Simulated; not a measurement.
# ScF3: normal modes

The task, for ScF3: relax the cell and compute the harmonic modes.

Method: DFT PBEsol, scalar-relativistic, plane waves, PAW.

## 1. The structure to begin with

It takes space group R32 (No. 155, trigonal). The conventional cell has a = 5.667 Å, b = 5.667 Å, c = 7.018 Å, α = 90.00°, β = 90.00°, γ = 120.00°. Sc (site symmetry 32) is surrounded by 6 F at 2.54 Å. F (site symmetry 2) has 4 F at 2.21 to 2.57 Å and 2 Sc at 2.54 Å as nearest neighbours.

Coordinates:

```xyz
4
Lattice="2.8334 1.6359 2.3393 -2.8334 1.6359 2.3393 0.0000 -3.2717 2.3393" Properties=species:S:1:pos:R:3 pbc="T T T"
Sc    0.0000    0.0000    0.0000
F     0.6375   -1.1042    3.5089
F     0.6375    1.1042    3.5089
F    -1.2750    0.0000    3.5089
```

Source of the structure: the Crystallography Open Database.

## 2. A first look at the start

The input, input.yaml:

```yaml
crystal:
  lattice:
    - [2.8334174253, 1.6358743132, 2.3392618725]
    - [-2.8334174253, 1.6358743132, 2.3392618725]
    - [0.0, -3.2717486264, 2.3392618725]
  atoms:
    - { symbol: Sc, position: [0.0, 0.0, 0.0] }
    - { symbol: F, position: [0.5, 0.275, 0.725] }
    - { symbol: F, position: [0.725, 0.5, 0.275] }
    - { symbol: F, position: [0.275, 0.725, 0.5] }
basis:
  ecutwfc: 420
kpoints:
  mp_grid: { grid: [6, 6, 6] }
hamiltonian:
  xc: pbesol
scf:
  occupations: { method: gaussian, width: 0.1 }
output:
  forces: true
  stress: true
  eigenvalues: true
```

Launch:

```
$ dft run input.yaml --threads 2 --pin off --max-ram 5120MiB --backend cpu --events-out ev --progress --plain --runs-dir out
```

The program printed, cut to the lines that bear on the results:

```text
[...]
SCF converged after 8 iterations
Free energy (F): -4513.211986 eV
[...]
E sigma→0 (E₀):  -4513.211986 eV
Fermi energy:    3.315617 eV
[...]
--- Forces (eV/Å), atoms counted from 1 ---
  atom   1  Sc     0.00000000     0.00000000     0.00000000
  atom   2  F      2.02114458    -3.50072511     0.00000000
  atom   3  F      2.02114458     3.50072511    -0.00000000
  atom   4  F     -4.04228917     0.00000000     0.00000000
[...]
--- Stress (GPa, compression-positive) ---
      -24.062519       0.000000      -0.000000
        0.000000     -24.062519       0.000000
       -0.000000       0.000000      -8.901441
  P = ⅓ Tr σ = -19.0088 GPa (-190.088 kbar)
--- Band table (eV; the first three rows and the last of 32) ---
  k-point 0: bands = ["-48.3090", "-26.8870", "-26.8084", "-26.8084", "-18.4165", "-17.2445", "-17.2445", "-0.9236", "-0.3420", "-0.3420", "0.2570", "0.2570", "0.8879", "1.8909", "1.8909", "2.1369", "4.4203", "4.5121", "4.5121", "5.0821"]
[...]
```

Wall time 1.3 s (2 threads of Intel Xeon 6975P-C (Granite Rapids), shared host); peak memory 0.41 GiB.

From the probe: pressure -19.0 GPa, largest force 4.04 eV/Å, gap on this mesh 1.92 eV. Stress or forces are large, so a loose relaxation on a coarse mesh comes first.

## 3. A loose first relaxation

Edit input.yaml of step 2 so:

```diff
@@ -22 +22,6 @@
   eigenvalues: true
+relax:
+  adjacent_minimum: "off"
+  f_tol: 0.05
+  max_steps: 80
+  cell: { stress_tol: 0.5 }
```

Launch:

```
$ dft run input.yaml --threads 2 --pin off --max-ram 5120MiB --backend cpu --events-out ev --progress --plain --runs-dir out
```

The program printed:

```text
Warning: RAYON_NUM_THREADS=2 ignored (pool sized by the plan → 2); use --threads N
Engine: dft, x86_64-unknown-linux-gnu
Pseudopotentials: kind: paw
Pseudopotential: Sc, paw, valence charge 11, recommended cutoff 420 eV (normal), Sc.paw
Pseudopotential: F, paw, valence charge 7, recommended cutoff 420 eV (normal), F.paw
Functional definition: PBEsol
  exchange = pbesol_x
  correlation = pbesol_c
Crystal: 4 atoms, lattice volume = 65.056 Å³
Basis set: ecut = 420 eV, 1273 PW (Γ), exchange–correlation on 54×54×54 points (8 copies of the dense FFT grid, shifted against one another)
Bands: 20, of which v1, the nominal top of the filled ones, is band 16 counted from 1 (15 counted from 0)
Symmetry: 6 space group operations
Space group: R32 (ITA 155), of the structure as read, at distance tolerance 4.0e-5 Å
k-points: 32 of 216 (time reversal used)
Non-local potential: Sc, projectors of the file, l = 0: 3, l = 1: 2, l = 2: 3, l = 3: 1
Non-local potential: F, projectors of the file, l = 0: 2, l = 1: 2, l = 2: 1
PAW form: soft (Blöchl's): semilocal exchange-correlation on the pseudo side does not see the compensation charge
PAW frozen core: Sc, regenerated for the run's functional, and the local potential with it (the file was generated under x = pbe(κ = 0.804, μ = 0.2195149727645171), c = pbe(β = 0.06672455060314922))
PAW frozen core: F, regenerated for the run's functional, and the local potential with it (the file was generated under x = pbe(κ = 0.804, μ = 0.2195149727645171), c = pbe(β = 0.06672455060314922))
PAW one-centre angular grid: Sc, 590 points (default); XC on 64 Gauss nodes
PAW one-centre angular grid: F, 110 points (default); XC on 64 Gauss nodes
Initial density: superposition of atomic densities (neutral atoms: chi_scale 0, normalization atom), corrected by the library's trained network
Initial wavefunctions: pseudopotential atomic-orbital guess
Functional: x = pbesol(κ = 0.804, μ = 0.12345679012345678), c = pbesol(β = 0.046)
SCF iter   1: F=—  HF=-4513.252682 eV  |F-HF|=—  |Δ(HF+E_count)|=         —  Δρ=2.11e-2  dr2=3.00e-1  ethr=1.77e-3  ⟨swp⟩=4.3  Hψ=2290  notcnv=0
preconditioner: auto → Resta (q_TF=auto, 2.424 Å⁻¹)  ε∞=8.4  [insulator: Δε(μ)=1.618 eV  Ē_g=8.274 eV  σ=0.100 eV  W_gap=1.00  n_scr=18 (ndim 8)  ℏωp=22.6 eV  f_vac=0.136  D(μ)=0.00/eV (n_scr^D=0)  ε∞_Penn≈8.4]
SCF iter   2: F=—  HF=-4513.234917 eV  |F-HF|=—  |Δ(HF+E_count)|=   1.78e-2  Δρ=1.59e-2  dr2=1.43e-1  ethr=9.38e-4  ⟨swp⟩=2.3  Hψ=1299  notcnv=0
SCF iter   3: F=—  HF=-4513.212169 eV  |F-HF|=—  |Δ(HF+E_count)|=   2.27e-2  Δρ=1.83e-3  dr2=1.84e-3  ethr=4.47e-4  ⟨swp⟩=2.1  Hψ=1030  notcnv=0
SCF iter   4: F=—  HF=-4513.212548 eV  |F-HF|=—  |Δ(HF+E_count)|=   3.79e-4  Δρ=1.33e-3  dr2=1.76e-3  ethr=5.74e-6  ⟨swp⟩=2.0  Hψ=1280  notcnv=0
SCF iter   5: F=—  HF=-4513.212352 eV  |F-HF|=—  |Δ(HF+E_count)|=   1.96e-4  Δρ=4.52e-4  dr2=2.31e-4  ethr=5.49e-6  ⟨swp⟩=1.6  Hψ=664  notcnv=0
SCF iter   6: F=—  HF=-4513.212357 eV  |F-HF|=—  |Δ(HF+E_count)|=   5.50e-6  Δρ=4.99e-5  dr2=2.00e-6  ethr=7.21e-7  ⟨swp⟩=2.1  Hψ=824  notcnv=0
SCF iter   7: F=—  HF=-4513.211986 eV  |F-HF|=—  |Δ(HF+E_count)|=   3.71e-4  Δρ=2.06e-5  dr2=4.13e-7  ethr=6.25e-9  ⟨swp⟩=2.0  Hψ=928  notcnv=0
SCF iter   8: F=-4513.211986 eV  HF=-4513.211986 eV  |F-HF|=4.50e-9  |Δ(HF+E_count)|=   6.25e-8  Δρ=3.69e-6  dr2=1.40e-8  ethr=3.13e-10  ⟨swp⟩=3.7  Hψ=1900  notcnv=0
SCF 1 converged in 8 iterations: F = -4513.211986 eV  dr2 = 1.40e-8
relax step   1: F+E_penalty+E_count = -4513.21198637 eV  Δ(F+E_penalty+E_count) = +0.000e0 eV  max|allowed force component| = 4.042e0 eV/Å  Δτ_max = 0.0000 Å  P = -19.009 GPa  Ω = 65.056 Å³  (8 SCF iters, dr2 threshold 1.00e-7 eV, accepted)
Crystal: 4 atoms, lattice volume = 58.294 Å³
Basis set: ecut = 420 eV, 1135 PW (Γ), exchange–correlation on 54×54×54 points (8 copies of the dense FFT grid, shifted against one another)
Initial density: handed on by an earlier stage of this run
Initial wavefunctions: those handed on with the density
iter 1 solved again at ethr=6.48e-4 eV; its pass at ethr=3.10e-3 eV (dr2=2.07e-1 eV) is discarded
SCF iter   1: F=—  HF=-4516.214713 eV  |F-HF|=—  |Δ(HF+E_count)|=         —  Δρ=3.27e-2  dr2=2.08e-1  ethr=6.48e-4  ⟨swp⟩=1.0  Hψ=3945  notcnv=0
preconditioner: auto → Resta (q_TF=auto, 2.469 Å⁻¹)  ε∞=7.1  [insulator: Δε(μ)=2.508 eV  Ē_g=9.620 eV  σ=0.100 eV  W_gap=1.00  n_scr=18 (ndim 8)  ℏωp=23.8 eV  f_vac=0.072  D(μ)=0.00/eV (n_scr^D=0)  ε∞_Penn≈7.1]
SCF iter   2: F=—  HF=-4516.182120 eV  |F-HF|=—  |Δ(HF+E_count)|=   3.26e-2  Δρ=1.62e-2  dr2=3.98e-2  ethr=6.48e-4  ⟨swp⟩=2.0  Hψ=1007  notcnv=0
SCF iter   3: F=—  HF=-4516.181240 eV  |F-HF|=—  |Δ(HF+E_count)|=   8.80e-4  Δρ=6.33e-3  dr2=1.74e-2  ethr=1.24e-4  ⟨swp⟩=2.1  Hψ=1135  notcnv=0
SCF iter   4: F=—  HF=-4516.180712 eV  |F-HF|=—  |Δ(HF+E_count)|=   5.28e-4  Δρ=1.51e-3  dr2=1.28e-3  ethr=5.45e-5  ⟨swp⟩=2.1  Hψ=860  notcnv=0
SCF iter   5: F=—  HF=-4516.181313 eV  |F-HF|=—  |Δ(HF+E_count)|=   6.01e-4  Δρ=3.70e-4  dr2=5.70e-5  ethr=4.00e-6  ⟨swp⟩=2.8  Hψ=1109  notcnv=0
SCF iter   6: F=—  HF=-4516.181444 eV  |F-HF|=—  |Δ(HF+E_count)|=   1.31e-4  Δρ=8.43e-5  dr2=3.85e-6  ethr=1.78e-7  ⟨swp⟩=2.1  Hψ=914  notcnv=0
SCF iter   7: F=-4516.181451 eV  HF=-4516.181451 eV  |F-HF|=2.83e-7  |Δ(HF+E_count)|=   6.88e-6  Δρ=1.69e-5  dr2=1.25e-7  ethr=1.25e-9  ⟨swp⟩=2.9  Hψ=2428  notcnv=0
SCF 2 converged in 7 iterations: F = -4516.181451 eV  dr2 = 1.25e-7
relax step   2: F+E_penalty+E_count = -4516.18145088 eV  Δ(F+E_penalty+E_count) = -2.969e0 eV  max|allowed force component| = 2.956e0 eV/Å  Δτ_max = 0.1887 Å  P = -18.238 GPa  Ω = 58.294 Å³  energy of the carried Pulay correction = +2.814e-2 eV  (7 SCF iters, dr2 threshold 4.00e-7 eV, accepted)
Crystal: 4 atoms, lattice volume = 52.756 Å³
Basis set: ecut = 420 eV, 1051 PW (Γ), exchange–correlation on 54×54×54 points (8 copies of the dense FFT grid, shifted against one another)
iter 1 solved again at ethr=5.57e-4 eV; its pass at ethr=3.10e-3 eV (dr2=1.78e-1 eV) is discarded
SCF iter   1: F=—  HF=-4518.215003 eV  |F-HF|=—  |Δ(HF+E_count)|=         —  Δρ=2.54e-2  dr2=1.81e-1  ethr=5.57e-4  ⟨swp⟩=1.0  Hψ=4043  notcnv=0
preconditioner: auto → Resta (q_TF=auto, 2.510 Å⁻¹)  ε∞=4.4  [insulator: Δε(μ)=3.609 eV  Ē_g=15.197 eV  σ=0.100 eV  W_gap=1.00  n_scr=18 (ndim 8)  ℏωp=28.0 eV  f_vac=0.070  D(μ)=0.00/eV (n_scr^D=0)  ε∞_Penn≈4.4]
SCF iter   2: F=—  HF=-4518.181518 eV  |F-HF|=—  |Δ(HF+E_count)|=   3.35e-2  Δρ=1.32e-2  dr2=3.27e-2  ethr=5.57e-4  ⟨swp⟩=2.0  Hψ=1034  notcnv=0
SCF iter   3: F=—  HF=-4518.178594 eV  |F-HF|=—  |Δ(HF+E_count)|=   2.92e-3  Δρ=5.01e-3  dr2=1.18e-2  ethr=1.02e-4  ⟨swp⟩=2.0  Hψ=1067  notcnv=0
SCF iter   4: F=—  HF=-4518.177636 eV  |F-HF|=—  |Δ(HF+E_count)|=   9.57e-4  Δρ=1.28e-3  dr2=8.70e-4  ethr=3.69e-5  ⟨swp⟩=2.2  Hψ=869  notcnv=0
SCF iter   5: F=—  HF=-4518.178034 eV  |F-HF|=—  |Δ(HF+E_count)|=   3.98e-4  Δρ=3.29e-4  dr2=3.47e-5  ethr=2.72e-6  ⟨swp⟩=2.2  Hψ=1022  notcnv=0
SCF iter   6: F=—  HF=-4518.178091 eV  |F-HF|=—  |Δ(HF+E_count)|=   5.69e-5  Δρ=5.54e-5  dr2=1.53e-6  ethr=1.08e-7  ⟨swp⟩=2.0  Hψ=923  notcnv=0
SCF iter   7: F=-4518.178095 eV  HF=-4518.178095 eV  |F-HF|=1.35e-7  |Δ(HF+E_count)|=   3.81e-6  Δρ=1.17e-5  dr2=5.78e-8  ethr=1.25e-9  ⟨swp⟩=5.0  Hψ=2891  notcnv=0
SCF 3 converged in 7 iterations: F = -4518.178095 eV  dr2 = 5.78e-8
relax step   3: F+E_penalty+E_count = -4518.17809518 eV  Δ(F+E_penalty+E_count) = -1.997e0 eV  max|allowed force component| = 2.130e0 eV/Å  Δτ_max = 0.1519 Å  P = -11.768 GPa  Ω = 52.756 Å³  energy of the carried Pulay correction = +5.361e-2 eV  (7 SCF iters, dr2 threshold 4.00e-7 eV, accepted)
[... from here on, the SCF cycles and remarks between the steps are left out ...]
relax step   4: F+E_penalty+E_count = -4519.42175408 eV  Δ(F+E_penalty+E_count) = -1.244e0 eV  max|allowed force component| = 9.254e-1 eV/Å  Δτ_max = 0.1646 Å  P = +0.690 GPa  Ω = 48.441 Å³  energy of the carried Pulay correction = +7.518e-2 eV  (7 SCF iters, dr2 threshold 4.00e-7 eV, accepted)
relax step   5: F+E_penalty+E_count = -4519.75411742 eV  Δ(F+E_penalty+E_count) = -3.324e-1 eV  max|allowed force component| = 3.330e-1 eV/Å  Δτ_max = 0.1206 Å  P = +2.535 GPa  Ω = 49.285 Å³  energy of the carried Pulay correction = +7.083e-2 eV  (5 SCF iters, dr2 threshold 4.00e-7 eV, accepted)
relax step   6: F+E_penalty+E_count = -4519.82463949 eV  Δ(F+E_penalty+E_count) = -7.052e-2 eV  max|allowed force component| = 2.053e-1 eV/Å  Δτ_max = 0.0987 Å  P = -0.937 GPa  Ω = 52.189 Å³  energy of the carried Pulay correction = +5.635e-2 eV  (6 SCF iters, dr2 threshold 4.00e-7 eV, accepted)
relax step   7: F+E_penalty+E_count = -4519.84502548 eV  Δ(F+E_penalty+E_count) = -2.039e-2 eV  max|allowed force component| = 9.868e-2 eV/Å  Δτ_max = 0.0580 Å  P = -0.123 GPa  Ω = 53.072 Å³  energy of the carried Pulay correction = +5.209e-2 eV  (6 SCF iters, dr2 threshold 4.00e-7 eV, accepted)
relax step   8: F+E_penalty+E_count = -4519.90223099 eV  Δ(F+E_penalty+E_count) = -5.721e-2 eV  max|allowed force component| = 1.139e-1 eV/Å  Δτ_max = 0.1790 Å  P = -0.244 GPa  Ω = 57.371 Å³  energy of the carried Pulay correction = +3.223e-2 eV  (7 SCF iters, dr2 threshold 4.00e-7 eV, accepted)
relax step   9: F+E_penalty+E_count = -4519.98103621 eV  Δ(F+E_penalty+E_count) = -7.881e-2 eV  max|allowed force component| = 1.807e-1 eV/Å  Δτ_max = 0.1804 Å  P = -1.178 GPa  Ω = 61.596 Å³  energy of the carried Pulay correction = +1.402e-2 eV  (7 SCF iters, dr2 threshold 4.00e-7 eV, accepted)
relax step  10: F+E_penalty+E_count = -4520.07776785 eV  Δ(F+E_penalty+E_count) = -9.673e-2 eV  max|allowed force component| = 1.792e-1 eV/Å  Δτ_max = 0.1956 Å  P = -2.864 GPa  Ω = 65.579 Å³  energy of the carried Pulay correction = -2.052e-3 eV  (7 SCF iters, dr2 threshold 4.00e-7 eV, accepted)
relax step  11: F+E_penalty+E_count = -4520.16655653 eV  Δ(F+E_penalty+E_count) = -8.879e-2 eV  max|allowed force component| = 3.450e-2 eV/Å  Δτ_max = 0.1939 Å  P = -2.885 GPa  Ω = 66.931 Å³  energy of the carried Pulay correction = -7.292e-3 eV  (6 SCF iters, dr2 threshold 4.00e-7 eV, accepted)
relax step  12: F+E_penalty+E_count = -4520.19468547 eV  Δ(F+E_penalty+E_count) = -2.813e-2 eV  max|allowed force component| = 2.458e-3 eV/Å  Δτ_max = 0.0249 Å  P = +0.326 GPa  Ω = 64.823 Å³  energy of the carried Pulay correction = +9.209e-4 eV  (6 SCF iters, dr2 threshold 4.00e-7 eV, accepted)
Initial wavefunctions: pseudopotential atomic-orbital guess (no wavefunctions were taken with the density)
iter 1 solved again at ethr=2.20e-7 eV; its pass at ethr=3.10e-3 eV (dr2=7.04e-5 eV) is discarded
SCF iter   1: F=—  HF=-4520.193958 eV  |F-HF|=—  |Δ(HF+E_count)|=         —  Δρ=6.98e-5  dr2=5.16e-7  ethr=2.20e-7  ⟨swp⟩=3.0  Hψ=4298  notcnv=0
preconditioner: auto → Resta (q_TF=auto, 2.425 Å⁻¹)  ε∞=3.2  [insulator: Δε(μ)=6.276 eV  Ē_g=17.181 eV  σ=0.100 eV  W_gap=1.00  n_scr=18 (ndim 8)  ℏωp=25.3 eV  f_vac=0.296  D(μ)=0.00/eV (n_scr^D=0)  ε∞_Penn≈3.2]
SCF iter   2: F=—  HF=-4520.193844 eV  |F-HF|=—  |Δ(HF+E_count)|=   1.14e-4  Δρ=3.13e-5  dr2=1.40e-7  ethr=1.61e-9  ⟨swp⟩=3.2  Hψ=1487  notcnv=0
SCF iter   3: F=—  HF=-4520.193844 eV  |F-HF|=—  |Δ(HF+E_count)|=   2.65e-7  Δρ=1.18e-5  dr2=4.72e-8  ethr=4.39e-10  ⟨swp⟩=2.0  Hψ=928  notcnv=0
SCF iter   4: F=—  HF=-4520.193844 eV  |F-HF|=—  |Δ(HF+E_count)|=   6.41e-8  Δρ=4.48e-6  dr2=1.00e-8  ethr=1.48e-10  ⟨swp⟩=2.0  Hψ=930  notcnv=0
SCF iter   5: F=-4520.193844 eV  HF=-4520.193844 eV  |F-HF|=2.61e-9  |Δ(HF+E_count)|=   1.19e-8  Δρ=1.71e-6  dr2=1.51e-9  ethr=1.25e-11  ⟨swp⟩=4.0  Hψ=2098  notcnv=0
SCF 13 converged in 5 iterations: F = -4520.193844 eV  dr2 = 1.51e-9
relax step  13: F+E_penalty+E_count = -4520.19384433 eV  Δ(F+E_penalty+E_count) = +8.411e-4 eV  max|allowed force component| = 2.456e-3 eV/Å  Δτ_max = 0.0000 Å  P = +0.240 GPa  Ω = 64.823 Å³  stress off target by 2.77e-1 GPa  SCF on the basis re-selected at this cell (its energy is not comparable with the rows above)  (5 SCF iters)
basis re-selected at this cell: Δ(F+E_penalty+E_count) = +8.411e-4 eV, ΔP = -0.086 GPa vs the last step (what re-selecting the basis moved, of the pressure what is left beyond the Pulay correction that the steps carried, after the strain that the cell walked since its last selection, with what the two solves' SCF thresholds leave and, on support functions, any second-order correction that the steps lacked; it is no measure of the basis error at this ecutwfc). This SCF's stress stands 2.77e-1 GPa from its target on what of the cell is left free (relax.cell.stress_tol is 5.00e-1 GPa) and its largest allowed force component is 2.46e-3 eV/Å (relax.f_tol is 5.00e-2 eV/Å): within both
SCF converged after 5 iterations
Free energy (F): -4520.193844 eV
Harris-Foulkes:  -4520.193844 eV  (|F-HF|=2.61e-9)
Internal energy: -4520.193844 eV  (E = F + TS)
E sigma→0 (E₀):  -4520.193844 eV
Fermi energy:    2.817131 eV
--- Per-component energies (eV) ---
  E_band       = -390.895163
  E_kinetic    = 880.402898
  E_local      = -3372.711919  (includes V_loc(G=0)·N_el)
  E_nonlocal   = 299.286217
  E_hartree    = 1273.173056
  E_xc         = -340.092675
  E_vxc        = -433.828200  (∫ρ·V_xc dr)
  E_paw        = -1511.262144  (= ΣΔE_a)
  E_vpaw       = -310.395352  (= ΣTr[D̂ρ^β])
  E_aug_tail   = 0.006193  (compensation charges beyond the density's cutoff)
  E_ewald      = -1749.251824
  E_core_change = 0.256353  (= ΣΔE_core)
  E_smearing   = -0.000000  (= −TS)
  E_closure    = -0.000000  (closes the sum)
  Σ components = -4520.193844   (vs F -4520.193844, Δ=0.00e0)
--- Forces (eV/Å), atoms counted from 1 ---
  atom   1  Sc    -0.00000000     0.00000000    -0.00000000
  atom   2  F      0.00122806    -0.00212706     0.00000000
  atom   3  F      0.00122806     0.00212706    -0.00000000
  atom   4  F     -0.00245612    -0.00000000     0.00000000
  max |Σ_I F_I| component: 8.67e-19 eV/Å
--- Stress (GPa, compression-positive) ---
        0.277230      -0.000000       0.000000
       -0.000000       0.277230       0.000000
        0.000000       0.000000       0.164905
  P = ⅓ Tr σ = 0.2398 GPa (2.398 kbar)
--- Band table (eV; the first three rows and the last of 32) ---
  k-point 0: bands = ["-46.0309", "-24.8062", "-24.8062", "-24.8058", "-20.2532", "-19.9884", "-19.9884", "-2.0498", "-2.0450", "-2.0450", "-0.9021", "-0.9021", "-0.8925", "-0.8547", "-0.8469", "-0.8469", "5.9546", "5.9546", "5.9551", "7.6079"]
  k-point 1: bands = ["-46.0298", "-24.9258", "-24.8051", "-24.8049", "-20.1971", "-19.9871", "-19.8164", "-2.3303", "-2.0167", "-2.0132", "-1.1262", "-1.0146", "-1.0142", "-0.9286", "-0.8689", "-0.8587", "5.9644", "6.1783", "6.1787", "7.6383"]
  k-point 2: bands = ["-46.0274", "-25.1415", "-24.8029", "-24.8027", "-20.1655", "-19.9845", "-19.4059", "-3.0191", "-1.9235", "-1.9199", "-1.4429", "-1.2907", "-1.2907", "-0.9875", "-0.8667", "-0.8559", "5.9838", "6.6232", "6.6236", "7.6517"]
  k-point 31: bands = ["-46.0170", "-25.2304", "-25.2281", "-25.2281", "-19.1861", "-19.1861", "-19.1860", "-3.4255", "-3.3274", "-3.3274", "-2.5668", "-2.5610", "-2.5610", "-0.3222", "-0.3220", "-0.3220", "7.5564", "7.5564", "7.5605", "10.4492"]
--- Relaxed structure (12 steps of the walk, 12 accepted, 1 SCFs on fresh bases) ---
  F+E_penalty+E_count = -4520.19384433 eV   max|allowed force component| = 2.456e-3 eV/Å   (the final SCF, on the basis selected at the relaxed cell)
  cell:  # Å, volume = 64.8235 Å³
    - [2.8376152242824184, 1.6382979135960347, 2.323992276085543]
    - [-2.8376152242824184, 1.6382979135960347, 2.323992276085543]
    - [3.587649265474107e-19, -3.276595827192069, 2.323992276085543]
  atoms:
    - { symbol: Sc, position: [9.250653839682766e-18, -2.9940896315734157e-18, -6.25656420810935e-18] }
    - { symbol: F, position: [0.4999999999999999, 0.0003806139490020177, 0.9996193860509979] }
    - { symbol: F, position: [0.9996193860509976, 0.5, 0.00038061394900218426] }
    - { symbol: F, position: [0.0003806139490019067, 0.999619386050998, 0.49999999999999994] }
```

Wall time 18 s (2 threads of Intel Xeon 6975P-C (Granite Rapids), shared host); peak memory 0.43 GiB.

Step by step:

| step | E - E(step 1) (eV/cell) | largest force component (eV/Å) | pressure (GPa) | volume (Å³) |
| --- | --- | --- | --- | --- |
| 1 | 0.0000 | 4.0423 | -19.01 | 65.06 |
| 2 | -2.9695 | 2.9557 | -18.24 | 58.29 |
| 3 | -4.9661 | 2.1304 | -11.77 | 52.76 |
| 4 | -6.2098 | 0.9254 | 0.69 | 48.44 |
| 5 | -6.5421 | 0.3330 | 2.54 | 49.29 |
| 6 | -6.6127 | 0.2053 | -0.94 | 52.19 |
| 7 | -6.6330 | 0.0987 | -0.12 | 53.07 |
| 8 | -6.6902 | 0.1139 | -0.24 | 57.37 |
| 9 | -6.7690 | 0.1807 | -1.18 | 61.60 |
| 10 | -6.8658 | 0.1792 | -2.86 | 65.58 |
| 11 | -6.9546 | 0.0345 | -2.88 | 66.93 |
| 12 | -6.9827 | 0.0025 | 0.33 | 64.82 |
| 13 | -6.9819 | 0.0025 | 0.24 | 64.82 |

Step 1 is the start. Step 13 repeats the geometry before it on a plane-wave basis chosen anew for that cell, so its energy need not be comparable with the rows above.

Lengths and angles in the start's conventional setting:

|  | before | after | change |
| --- | --- | --- | --- |
| a (Å) | 5.667 | 5.675 | +0.1 % |
| b (Å) | 5.667 | 5.675 | +0.1 % |
| c (Å) | 7.018 | 6.972 | -0.7 % |
| volume (Å³/atom) | 16.26 | 16.21 | -0.4 % |
| shortest distance (Å) | 2.208 | 2.009 | -9.1 % |
| space group (0.01 Å) | R32 | R-3m | changed |

The run keeps the 6 symmetry operations of the start, so it could not have lowered the symmetry.

(Part 1 of 3 ends here.)
